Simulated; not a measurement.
# Si (Silicon): a point defect seen from the nuclei (Mg on a Si site), part 2 of 3

Aim: the field gradients at and around a point defect: Mg on a Si site in Si (Silicon), cell charge -2. The cell is a supercell built from a COD entry (listed for 43.0 GPa). Planned: a single point, then a relaxation, then a check of grid with magnetization with total_charge.

DFT, PBE, plane-wave PAW, default files, scalar-relativistic, as far as a step names no other. Earlier steps stand in the parts before.

**3. Ions relaxed**

Changes to input.yaml since step 2:

```diff
@@ -67 +67,4 @@
   efg: { quadrupole_moments_barn: { Mg: 0.1994 }, contact_densities: true }
+relax:
+  f_tol: 0.03
+  max_steps: 40
```

Started as:

```sh
$ dft run input.yaml --threads 1 --pin off --max-ram 3072MiB --backend cpu --events-out ev --progress --plain --runs-dir out
```

Standard output:

```text
Warning: output.stress: scf.convergence.dr2_threshold = 1e-7 eV (the SCF's general default) is looser than the 4.8e-9 eV advised for a printed stress (1e-10 eV for each atom of the cell: 48). What an SCF threshold leaves in a stress goes as its square root, and in the free energy as the threshold itself, and one threshold admits the most on a small cell: of the crystals measured, under no hybrid functional and no lock of the moments, on runs that ended without the residual-converged pass, on stresses that held no estimate of that error, the worst erred by over 100 MPa in a component at 1e-7 eV an atom and by under 5 at 1e-10. Every solve of this run answers to scf.convergence.dr2_threshold, and the tensor of one is reported: a single SCF on the reported geometry and on this run's grids (its basis.xc_grid and basis.ecutrho_ratio typed), with scf.convergence.dr2_threshold at 4.8e-9 eV or tighter, prints it and tightens no other solve. Else set scf.convergence.dr2_threshold to 4.8e-9 eV or tighter. The threshold is an SCF's pass mark: one that does not reach it within its budget of iterations ends unconverged, or closes short of it on a stop that the run arms, and scf.convergence.dr2_threshold's page says what that costs each kind of run
Warning: RAYON_NUM_THREADS=1 ignored (pool sized by the plan → 1); use --threads N
Engine: dft, aarch64-unknown-linux-gnu
Pseudopotentials: kind: paw
Pseudopotential: Mg, paw, valence charge 10, recommended cutoff 420 eV (normal), Mg.paw
Pseudopotential: Si, paw, valence charge 4, recommended cutoff 420 eV (normal), Si.paw
Functional definition: PBE
  parameter kappa = 0.804
  parameter beta = 0.06672455060314922
  exchange = pbe_x(kappa = kappa, mu = beta*pi^2/3)
  correlation = pbe_c(beta = beta)
Crystal: 48 atoms, lattice volume = 515.468 Å³
Basis set: ecut = 420 eV, 10095 PW (Γ), exchange–correlation on 100×144×120 points (8 copies of the dense FFT grid, shifted against one another)
Bands: 148, of which v1, the nominal top of the filled ones, is band 100 counted from 1 (99 counted from 0)
Symmetry: 2 space group operations
Space group: Pm (ITA 6), of the structure as read, at distance tolerance 8.0e-5 Å
k-points: 8 of 12 (time reversal used)
Non-local potential: Mg, projectors of the file, l = 0: 3, l = 1: 2, l = 2: 1
Non-local potential: Si, projectors of the file, l = 0: 2, l = 1: 2, l = 2: 2
PAW form: soft (Blöchl's): semilocal exchange-correlation on the pseudo side does not see the compensation charge
PAW one-centre angular grid: Mg, 110 points (default); XC on 64 Gauss nodes
PAW one-centre angular grid: Si, 110 points (default); XC on 64 Gauss nodes
Initial density: superposition of atomic densities (neutral atoms scaled as one to the charged cell's electrons: chi_scale 0, normalization atom), corrected by the library's trained network
Initial wavefunctions: pseudopotential atomic-orbital guess
Functional: x = pbe(κ = 0.804, μ = 0.2195149727645171), c = pbe(β = 0.06672455060314922)
SCF iter   1: F=—  HF=-31731.401825 eV  |F-HF|=—  |Δ(HF+E_count)|=         —  Δρ=8.73e-3  dr2=7.19e-1  ethr=1.77e-3  ⟨swp⟩=6.2  Hψ=5554  notcnv=0  defer=98
preconditioner: auto → Kerker (q_TF=auto, 2.330 Å⁻¹)  [metal: Δε(μ)=0.028 eV  Ē_g=9.733 eV  σ=0.010 eV  W_gap=0.49  n_scr=108 (ndim 8)  ℏωp=22.7 eV  f_vac=0.000  D(μ)=15.51/eV (n_scr^D=108)]
SCF iter   2: F=—  HF=-31731.321226 eV  |F-HF|=—  |Δ(HF+E_count)|=   8.06e-2  Δρ=4.89e-3  dr2=2.32e-1  ethr=3.59e-4  ⟨swp⟩=2.0  Hψ=2232  notcnv=0  defer=221
preconditioner: auto → Resta (q_TF=auto, 2.330 Å⁻¹)  ε∞=6.4  [insulator: Δε(μ)=0.031 eV  Ē_g=9.731 eV  σ=0.010 eV  W_gap=0.54  n_scr=108 (ndim 8)  ℏωp=22.7 eV  f_vac=0.000  D(μ)=15.10/eV (n_scr^D=108)  ε∞_Penn≈6.4]
SCF iter   3: F=—  HF=-31731.282275 eV  |F-HF|=—  |Δ(HF+E_count)|=   3.90e-2  Δρ=5.90e-4  dr2=2.62e-3  ethr=1.16e-4  ⟨swp⟩=2.0  Hψ=1766  notcnv=0  defer=287
SCF iter   4: F=—  HF=-31731.281642 eV  |F-HF|=—  |Δ(HF+E_count)|=   6.34e-4  Δρ=1.69e-4  dr2=2.50e-4  ethr=1.31e-6  ⟨swp⟩=2.0  Hψ=1883  notcnv=0  defer=297
SCF iter   5: F=—  HF=-31731.281615 eV  |F-HF|=—  |Δ(HF+E_count)|=   2.68e-5  Δρ=6.25e-5  dr2=1.27e-4  ethr=1.25e-7  ⟨swp⟩=2.0  Hψ=1692  notcnv=0  defer=297
SCF iter   6: F=-31731.281597 eV  HF=-31731.281604 eV  |F-HF|=7.04e-6  |Δ(HF+E_count)|=   1.11e-5  Δρ=1.80e-5  dr2=7.85e-6  ethr=1.12e-8  ⟨swp⟩=2.8  Hψ=3357  notcnv=0
SCF 1 converged in 6 iterations: F = -31731.281597 eV  dr2 = 7.85e-6
relax step   1: F+E_penalty+E_count = -31731.28159674 eV  Δ(F+E_penalty+E_count) = +0.000e0 eV  max|allowed force component| = 3.759e-1 eV/Å  Δτ_max = 0.0000 Å  (6 SCF iters, dr2 threshold 2.25e-5 eV, accepted)
Initial density: handed on by an earlier stage of this run
Initial wavefunctions: those handed on with the density
iter 1 solved again at ethr=5.38e-6 eV; its pass at ethr=3.10e-3 eV (dr2=1.08e-2 eV) is discarded
SCF iter   1: F=—  HF=-31731.318893 eV  |F-HF|=—  |Δ(HF+E_count)|=         —  Δρ=6.98e-4  dr2=1.09e-2  ethr=5.38e-6  ⟨swp⟩=2.1  Hψ=3275  notcnv=0  defer=297
preconditioner: auto → Kerker (q_TF=auto, 2.330 Å⁻¹)  [metal: Δε(μ)=0.014 eV  Ē_g=9.726 eV  σ=0.010 eV  W_gap=0.31  n_scr=108 (ndim 8)  ℏωp=22.7 eV  f_vac=0.000  D(μ)=13.79/eV (n_scr^D=92)]
SCF iter   2: F=—  HF=-31731.317549 eV  |F-HF|=—  |Δ(HF+E_count)|=   1.34e-3  Δρ=4.02e-4  dr2=3.36e-3  ethr=5.38e-6  ⟨swp⟩=1.1  Hψ=888  notcnv=0  defer=297
SCF iter   3: F=—  HF=-31731.317208 eV  |F-HF|=—  |Δ(HF+E_count)|=   3.41e-4  Δρ=4.65e-5  dr2=1.19e-5  ethr=1.68e-6  ⟨swp⟩=2.1  Hψ=1342  notcnv=0  defer=297
SCF iter   4: F=-31731.317207 eV  HF=-31731.317208 eV  |F-HF|=6.94e-7  |Δ(HF+E_count)|=   5.11e-7  Δρ=1.08e-5  dr2=9.00e-7  ethr=4.42e-9  ⟨swp⟩=4.0  Hψ=3581  notcnv=0
SCF 2 converged in 4 iterations: F = -31731.317207 eV  dr2 = 9.00e-7
relax step   2: F+E_penalty+E_count = -31731.31720743 eV  Δ(F+E_penalty+E_count) = -3.561e-2 eV  max|allowed force component| = 2.018e-1 eV/Å  Δτ_max = 0.0142 Å  (4 SCF iters, dr2 threshold 8.83e-6 eV, accepted)
SCF iter   1: F=—  HF=-31731.348824 eV  |F-HF|=—  |Δ(HF+E_count)|=         —  Δρ=1.24e-3  dr2=2.04e-2  ethr=2.35e-4  ⟨swp⟩=4.0  Hψ=2534  notcnv=0  defer=300
preconditioner: auto → Kerker (q_TF=auto, 2.330 Å⁻¹)  [metal: Δε(μ)=0.018 eV  Ē_g=9.730 eV  σ=0.010 eV  W_gap=0.42  n_scr=108 (ndim 8)  ℏωp=22.7 eV  f_vac=0.000  D(μ)=11.40/eV (n_scr^D=68)]
SCF iter   2: F=—  HF=-31731.345917 eV  |F-HF|=—  |Δ(HF+E_count)|=   2.91e-3  Δρ=7.22e-4  dr2=6.32e-3  ethr=1.02e-5  ⟨swp⟩=1.4  Hψ=1375  notcnv=0  defer=297
SCF iter   3: F=—  HF=-31731.344597 eV  |F-HF|=—  |Δ(HF+E_count)|=   1.32e-3  Δρ=7.31e-5  dr2=2.84e-5  ethr=3.16e-6  ⟨swp⟩=2.0  Hψ=1410  notcnv=0  defer=297
SCF iter   4: F=—  HF=-31731.344852 eV  |F-HF|=—  |Δ(HF+E_count)|=   2.54e-4  Δρ=1.36e-5  dr2=1.27e-6  ethr=1.27e-9  ⟨swp⟩=4.2  Hψ=3604  notcnv=0
SCF iter   5: F=-31731.344851 eV  HF=-31731.344851 eV  |F-HF|=3.70e-8  |Δ(HF+E_count)|=   4.54e-7  Δρ=2.62e-6  dr2=4.92e-8  ethr=6.37e-10  ⟨swp⟩=2.0  Hψ=3044  notcnv=0
SCF 3 converged in 5 iterations: F = -31731.344851 eV  dr2 = 4.92e-8
relax step   3: F+E_penalty+E_count = -31731.34485119 eV  Δ(F+E_penalty+E_count) = -2.764e-2 eV  max|allowed force component| = 5.325e-2 eV/Å  Δτ_max = 0.0242 Å  (5 SCF iters, dr2 threshold 2.55e-6 eV, accepted)
SCF iter   1: F=—  HF=-31731.349294 eV  |F-HF|=—  |Δ(HF+E_count)|=         —  Δρ=4.64e-4  dr2=7.40e-4  ethr=2.40e-5  ⟨swp⟩=4.6  Hψ=2610  notcnv=0  defer=297
preconditioner: auto → Kerker (q_TF=auto, 2.330 Å⁻¹)  [metal: Δε(μ)=0.020 eV  Ē_g=9.732 eV  σ=0.010 eV  W_gap=0.45  n_scr=108 (ndim 8)  ℏωp=22.7 eV  f_vac=0.000  D(μ)=10.94/eV (n_scr^D=66)]
SCF iter   2: F=—  HF=-31731.349232 eV  |F-HF|=—  |Δ(HF+E_count)|=   6.18e-5  Δρ=2.80e-4  dr2=2.62e-4  ethr=3.70e-7  ⟨swp⟩=1.1  Hψ=1369  notcnv=0  defer=297
SCF iter   3: F=—  HF=-31731.349194 eV  |F-HF|=—  |Δ(HF+E_count)|=   3.83e-5  Δρ=1.20e-5  dr2=6.46e-7  ethr=1.31e-7  ⟨swp⟩=2.9  Hψ=1585  notcnv=0  defer=297
SCF iter   4: F=—  HF=-31731.349434 eV  |F-HF|=—  |Δ(HF+E_count)|=   2.41e-4  Δρ=2.43e-6  dr2=2.09e-8  ethr=5.00e-11  ⟨swp⟩=4.2  Hψ=3614  notcnv=0
SCF iter   5: F=-31731.349434 eV  HF=-31731.349434 eV  |F-HF|=2.87e-10  |Δ(HF+E_count)|=   1.42e-9  Δρ=4.08e-7  dr2=7.02e-10  ethr=1.04e-11  ⟨swp⟩=1.0  Hψ=2941  notcnv=0
SCF 4 converged in 5 iterations: F = -31731.349434 eV  dr2 = 7.02e-10
relax step   4: F+E_penalty+E_count = -31731.34943448 eV  Δ(F+E_penalty+E_count) = -4.583e-3 eV  max|allowed force component| = 4.624e-2 eV/Å  Δτ_max = 0.0079 Å  (5 SCF iters, accepted)
SCF iter   1: F=—  HF=-31731.351248 eV  |F-HF|=—  |Δ(HF+E_count)|=         —  Δρ=5.02e-4  dr2=1.59e-3  ethr=4.20e-6  ⟨swp⟩=4.8  Hψ=2716  notcnv=0  defer=301
preconditioner: auto → Kerker (q_TF=auto, 2.330 Å⁻¹)  [metal: Δε(μ)=0.016 eV  Ē_g=9.734 eV  σ=0.010 eV  W_gap=0.37  n_scr=108 (ndim 8)  ℏωp=22.7 eV  f_vac=0.000  D(μ)=11.74/eV (n_scr^D=72)]
SCF iter   2: F=—  HF=-31731.351114 eV  |F-HF|=—  |Δ(HF+E_count)|=   1.34e-4  Δρ=3.01e-4  dr2=5.00e-4  ethr=7.93e-7  ⟨swp⟩=1.0  Hψ=1368  notcnv=0  defer=301
SCF iter   3: F=—  HF=-31731.351104 eV  |F-HF|=—  |Δ(HF+E_count)|=   1.09e-5  Δρ=2.17e-5  dr2=2.39e-6  ethr=2.50e-7  ⟨swp⟩=2.4  Hψ=1211  notcnv=0  defer=301
SCF iter   4: F=—  HF=-31731.351312 eV  |F-HF|=—  |Δ(HF+E_count)|=   2.09e-4  Δρ=3.16e-6  dr2=5.59e-8  ethr=5.00e-11  ⟨swp⟩=4.4  Hψ=3751  notcnv=0
SCF iter   5: F=-31731.351312 eV  HF=-31731.351312 eV  |F-HF|=1.14e-9  |Δ(HF+E_count)|=   4.88e-9  Δρ=7.54e-7  dr2=2.64e-9  ethr=2.80e-11  ⟨swp⟩=2.0  Hψ=2996  notcnv=0
SCF 5 converged in 5 iterations: F = -31731.351312 eV  dr2 = 2.64e-9
relax step   5: F+E_penalty+E_count = -31731.35131235 eV  Δ(F+E_penalty+E_count) = -1.878e-3 eV  max|allowed force component| = 1.754e-2 eV/Å  Δτ_max = 0.0087 Å  (5 SCF iters, accepted)
NSCF: frozen V_eff on 8 k-points
the band table was solved once a step of the walk had ended and its energy, with any forces and stress, was formed, with the checks that follow a solve (6260 applications of the Hamiltonian). They found nothing against the state; the energy, forces and stress were not computed again (output.eigenvalues in the input reference)
SCF converged after 5 iterations
Free energy (F): -31731.351312 eV
Harris-Foulkes:  -31731.351312 eV  (|F-HF|=1.14e-9)
Internal energy: -31731.347445 eV  (E = F + TS)
E sigma→0 (E₀):  -31731.349378 eV
Entropy (-TS):   -0.003868 eV (-0.081 meV/atom)
Fermi energy:    15.493335 eV
--- Per-component energies (eV) ---
[... 15 lines left out ...]
--- Forces (eV/Å), atoms counted from 1 ---
  atom   1  Mg    -0.01399000     0.00721284     0.00000000
  atom   2  Si     0.00094817    -0.00621396     0.00000000
  atom   3  Si     0.00191932    -0.00062026     0.00000000
  atom   4  Si    -0.00613914     0.00742005     0.00000000
  atom   5  Si     0.00293528    -0.00813492     0.00000000
  atom   6  Si    -0.00294226    -0.00348503     0.00000000
[... 42 lines left out ...]
  max |Σ_I F_I| component: 4.41e-6 eV/Å
--- Stress (GPa, compression-positive) ---
       51.231676       2.966416       0.000000
        2.966416      49.062421       0.000000
        0.000000       0.000000      41.464322
  P = ⅓ Tr σ = 47.2528 GPa (472.528 kbar)
--- PAW observables at the nuclei: V_zz in 10²¹ V/m², potentials from the cell's mean, atoms counted from 1 ---
  atom   1  Mg V_zz =    +0.514784   η = 0.4664   by run symmetry: allowed   C_q = +2.4820 MHz
            electrostatic potential = -1111.995918 V   contact ρ = 7801.264961 e/Å³
  atom   2  Si V_zz =    +0.645721   η = 0.3727   by run symmetry: allowed
            electrostatic potential = -1367.796171 V   contact ρ = 12813.517774 e/Å³
  atom   3  Si V_zz =    -1.317588   η = 0.4278   by run symmetry: allowed
            electrostatic potential = -1367.898341 V   contact ρ = 12813.857396 e/Å³
  atom   4  Si V_zz =    -0.575764   η = 0.5711   by run symmetry: allowed
            electrostatic potential = -1367.711754 V   contact ρ = 12813.773742 e/Å³
  atom   5  Si V_zz =    +0.645596   η = 0.8034   by run symmetry: allowed
            electrostatic potential = -1367.697808 V   contact ρ = 12813.689758 e/Å³
  atom   6  Si V_zz =    -0.469064   η = 0.9111   by run symmetry: allowed
            electrostatic potential = -1367.766210 V   contact ρ = 12813.806138 e/Å³
  atom   7  Si V_zz =    -1.428054   η = 0.3515   by run symmetry: allowed
            electrostatic potential = -1367.888945 V   contact ρ = 12813.733020 e/Å³
  atom   8  Si V_zz =    -0.662465   η = 0.8362   by run symmetry: allowed
            electrostatic potential = -1367.709401 V   contact ρ = 12813.983106 e/Å³
  atom   9  Si V_zz =    -1.116941   η = 0.8668   by run symmetry: allowed
            electrostatic potential = -1367.875808 V   contact ρ = 12813.861289 e/Å³
  atom  10  Si V_zz =    -0.535969   η = 0.2230   by run symmetry: allowed
            electrostatic potential = -1367.721530 V   contact ρ = 12813.708178 e/Å³
  atom  11  Si V_zz =    -1.662426   η = 0.1799   by run symmetry: allowed
            electrostatic potential = -1367.850241 V   contact ρ = 12813.775799 e/Å³
  atom  12  Si V_zz =    -0.556058   η = 0.1657   by run symmetry: allowed
            electrostatic potential = -1367.704523 V   contact ρ = 12813.798014 e/Å³
  atom  13  Si V_zz =    -0.963967   η = 0.5356   by run symmetry: allowed
            electrostatic potential = -1367.735747 V   contact ρ = 12813.582458 e/Å³
  atom  14  Si V_zz =    -0.584252   η = 0.6961   by run symmetry: allowed
            electrostatic potential = -1367.697880 V   contact ρ = 12813.841427 e/Å³
  atom  15  Si V_zz =    +0.838756   η = 0.3256   by run symmetry: allowed
            electrostatic potential = -1367.773822 V   contact ρ = 12813.617368 e/Å³
  atom  16  Si V_zz =    -0.810843   η = 0.5353   by run symmetry: allowed
            electrostatic potential = -1367.666333 V   contact ρ = 12813.501312 e/Å³
  atom  17  Si V_zz =    -1.007204   η = 0.7074   by run symmetry: allowed
            electrostatic potential = -1367.858331 V   contact ρ = 12814.023516 e/Å³
  atom  18  Si V_zz =    -0.518447   η = 0.3989   by run symmetry: allowed
            electrostatic potential = -1367.713170 V   contact ρ = 12813.617533 e/Å³
  atom  19  Si V_zz =    +0.752531   η = 0.2182   by run symmetry: allowed
            electrostatic potential = -1367.774519 V   contact ρ = 12813.753164 e/Å³
  atom  20  Si V_zz =    -0.820711   η = 0.5065   by run symmetry: allowed
            electrostatic potential = -1367.663636 V   contact ρ = 12813.772884 e/Å³
  atom  21  Si V_zz =    -0.912660   η = 0.4469   by run symmetry: allowed
            electrostatic potential = -1367.725840 V   contact ρ = 12813.708120 e/Å³
  atom  22  Si V_zz =    +0.556956   η = 0.9306   by run symmetry: allowed
            electrostatic potential = -1367.677702 V   contact ρ = 12813.733155 e/Å³
  atom  23  Si V_zz =    -1.395388   η = 0.5467   by run symmetry: allowed
            electrostatic potential = -1367.856881 V   contact ρ = 12813.584462 e/Å³
  atom  24  Si V_zz =    -0.570606   η = 0.2062   by run symmetry: allowed
            electrostatic potential = -1367.706124 V   contact ρ = 12813.870704 e/Å³
  atom  25  Si V_zz =    -0.719264   η = 0.4351   by run symmetry: allowed
            electrostatic potential = -1367.858078 V   contact ρ = 12813.617184 e/Å³
  atom  26  Si V_zz =    -0.719264   η = 0.4351   by run symmetry: allowed
            electrostatic potential = -1367.858078 V   contact ρ = 12813.617184 e/Å³
  atom  27  Si V_zz =    -0.621244   η = 0.3274   by run symmetry: allowed
            electrostatic potential = -1367.891361 V   contact ρ = 12813.834216 e/Å³
  atom  28  Si V_zz =    -0.621244   η = 0.3274   by run symmetry: allowed
            electrostatic potential = -1367.891361 V   contact ρ = 12813.834216 e/Å³
  atom  29  Si V_zz =    +0.718740   η = 0.2985   by run symmetry: allowed
            electrostatic potential = -1367.727650 V   contact ρ = 12813.757608 e/Å³
  atom  30  Si V_zz =    +0.718740   η = 0.2985   by run symmetry: allowed
            electrostatic potential = -1367.727650 V   contact ρ = 12813.757608 e/Å³
  atom  31  Si V_zz =    +0.636825   η = 0.3585   by run symmetry: allowed
            electrostatic potential = -1367.744749 V   contact ρ = 12813.721930 e/Å³
  atom  32  Si V_zz =    +0.636825   η = 0.3585   by run symmetry: allowed
            electrostatic potential = -1367.744749 V   contact ρ = 12813.721930 e/Å³
  atom  33  Si V_zz =    +0.683053   η = 0.3464   by run symmetry: allowed
            electrostatic potential = -1367.704284 V   contact ρ = 12813.593906 e/Å³
  atom  34  Si V_zz =    +0.683053   η = 0.3464   by run symmetry: allowed
            electrostatic potential = -1367.704284 V   contact ρ = 12813.593906 e/Å³
  atom  35  Si V_zz =    +0.484617   η = 0.1503   by run symmetry: allowed
            electrostatic potential = -1367.760574 V   contact ρ = 12813.896589 e/Å³
  atom  36  Si V_zz =    +0.484617   η = 0.1503   by run symmetry: allowed
            electrostatic potential = -1367.760574 V   contact ρ = 12813.896589 e/Å³
  atom  37  Si V_zz =    +0.598637   η = 0.6134   by run symmetry: allowed
            electrostatic potential = -1367.711066 V   contact ρ = 12813.528452 e/Å³
  atom  38  Si V_zz =    +0.598637   η = 0.6134   by run symmetry: allowed
            electrostatic potential = -1367.711066 V   contact ρ = 12813.528452 e/Å³
  atom  39  Si V_zz =    +0.538214   η = 0.1882   by run symmetry: allowed
            electrostatic potential = -1367.706465 V   contact ρ = 12813.609591 e/Å³
  atom  40  Si V_zz =    +0.538214   η = 0.1882   by run symmetry: allowed
            electrostatic potential = -1367.706465 V   contact ρ = 12813.609591 e/Å³
  atom  41  Si V_zz =    -0.772715   η = 0.4495   by run symmetry: allowed
            electrostatic potential = -1367.873204 V   contact ρ = 12813.762235 e/Å³
  atom  42  Si V_zz =    -0.772715   η = 0.4495   by run symmetry: allowed
            electrostatic potential = -1367.873204 V   contact ρ = 12813.762235 e/Å³
  atom  43  Si V_zz =    +0.577980   η = 0.5109   by run symmetry: allowed
            electrostatic potential = -1367.774916 V   contact ρ = 12813.974820 e/Å³
  atom  44  Si V_zz =    +0.577980   η = 0.5109   by run symmetry: allowed
            electrostatic potential = -1367.774916 V   contact ρ = 12813.974820 e/Å³
  atom  45  Si V_zz =    +0.580263   η = 0.6084   by run symmetry: allowed
            electrostatic potential = -1367.782016 V   contact ρ = 12813.578978 e/Å³
  atom  46  Si V_zz =    +0.580263   η = 0.6084   by run symmetry: allowed
            electrostatic potential = -1367.782016 V   contact ρ = 12813.578978 e/Å³
  atom  47  Si V_zz =    +0.607516   η = 0.2695   by run symmetry: allowed
            electrostatic potential = -1367.782755 V   contact ρ = 12814.089766 e/Å³
  atom  48  Si V_zz =    +0.607516   η = 0.2695   by run symmetry: allowed
            electrostatic potential = -1367.782755 V   contact ρ = 12814.089766 e/Å³
--- Band table (eV; the first three rows and the last of 8) ---
[... 4 lines left out ...]
--- Relaxed structure (5 steps of the walk, 5 accepted, 0 SCFs on fresh bases) ---
  F+E_penalty+E_count = -31731.35131235 eV   max|allowed force component| = 1.754e-2 eV/Å
  atoms:
[... 48 lines left out ...]
--- Löwdin populations: 48 sites ---
  site symbol       q [e]
[... 48 lines left out ...]
  spilling = 0.035172 (of n_electrons = 200.000000)
```

It took 4.6 min on 1 thread of Arm Neoverse V1, shared host; peak memory 1.1 GiB.

Step by step:

| step | energy change (eV) | largest force component (eV/Å) |
| --- | --- | --- |
| 1 | 0.0000 | 0.376 |
| 2 | -0.0356 | 0.202 |
| 3 | -0.0633 | 0.053 |
| 4 | -0.0678 | 0.046 |
| 5 | -0.0697 | 0.018 |

Largest displacement: 0.046 Å (atom 3, Si); mean 0.025 Å.

State: no gap over 0.1 eV on the mesh, largest force 0.021 eV/Å, pressure 47.3 GPa.

Against step 2 (V_zz in 10²¹ V/m²; 11 of 36 rows, with the four largest changes of size):

```csv
site,atoms,"V_zz, PBE","V_zz, PBE relaxed","η, PBE","η, PBE relaxed"
Mg,1,0.50,0.51,0.32,0.47
Si11,11,-1.74,-1.66,0.24,0.18
Si23,23,-1.54,-1.40,0.52,0.55
Si3,3,-1.37,-1.32,0.42,0.43
Si7,7,-1.30,-1.43,0.48,0.35
Si9,9,1.06,-1.12,0.84,0.87
Si17,17,-1.08,-1.01,0.80,0.71
Si27,"27, 28",-0.72,-0.62,0.27,0.33
Si41,"41, 42",-0.76,-0.77,0.63,0.45
Si2,2,0.53,0.65,0.49,0.37
Si6,6,-0.65,-0.47,0.73,0.91
```

Site by site (atoms counted from 1): 10 of 36, those nearest the defect, the farthest of each element and the two largest gradients.

```
site   atoms  distance from the defect (Å)  V_zz (10²¹ V/m²)     η    C_Q (MHz)
  Mg       1                          0.00              0.51  0.47  2.48 (²⁵Mg)
 Si9       9                          2.45             -1.12  0.87            –
Si11      11                          2.46             -1.66  0.18            –
Si17      17                          2.46             -1.01  0.71            –
Si23      23                          2.46             -1.40  0.55            –
 Si7       7                          2.47             -1.43  0.35            –
 Si3       3                          2.48             -1.32  0.43            –
Si27  27, 28                          2.53             -0.62  0.33            –
Si41  41, 42                          2.53             -0.77  0.45            –
 Si6       6                          6.40             -0.47  0.91            –
```

Direction of the V_zz axis (Cartesian unit vector):

| site | atom | x | y | z |
| --- | --- | --- | --- | --- |
| Mg | 1 | 0.00 | 0.00 | 1.00 |
| Si2 | 2 | 0.95 | -0.31 | 0.00 |
| Si3 | 3 | -0.25 | 0.97 | 0.00 |
| Si4 | 4 | 0.31 | 0.95 | 0.00 |
| Si5 | 5 | 0.00 | 0.00 | 1.00 |
| Si7 | 7 | -0.45 | 0.89 | 0.00 |
| Si8 | 8 | 0.27 | 0.96 | 0.00 |
| Si9 | 9 | 0.95 | -0.30 | 0.00 |
| Si10 | 10 | 0.40 | 0.92 | 0.00 |

The sizes of the gradients above 0.15 moved by 6 % in the median, 28 % at the site that moves most (small gradients counted from 0.15; Si6, -0.65 to -0.47), with a change of sign at Si9, Si5.

(Part 2 of 3 ends here.)
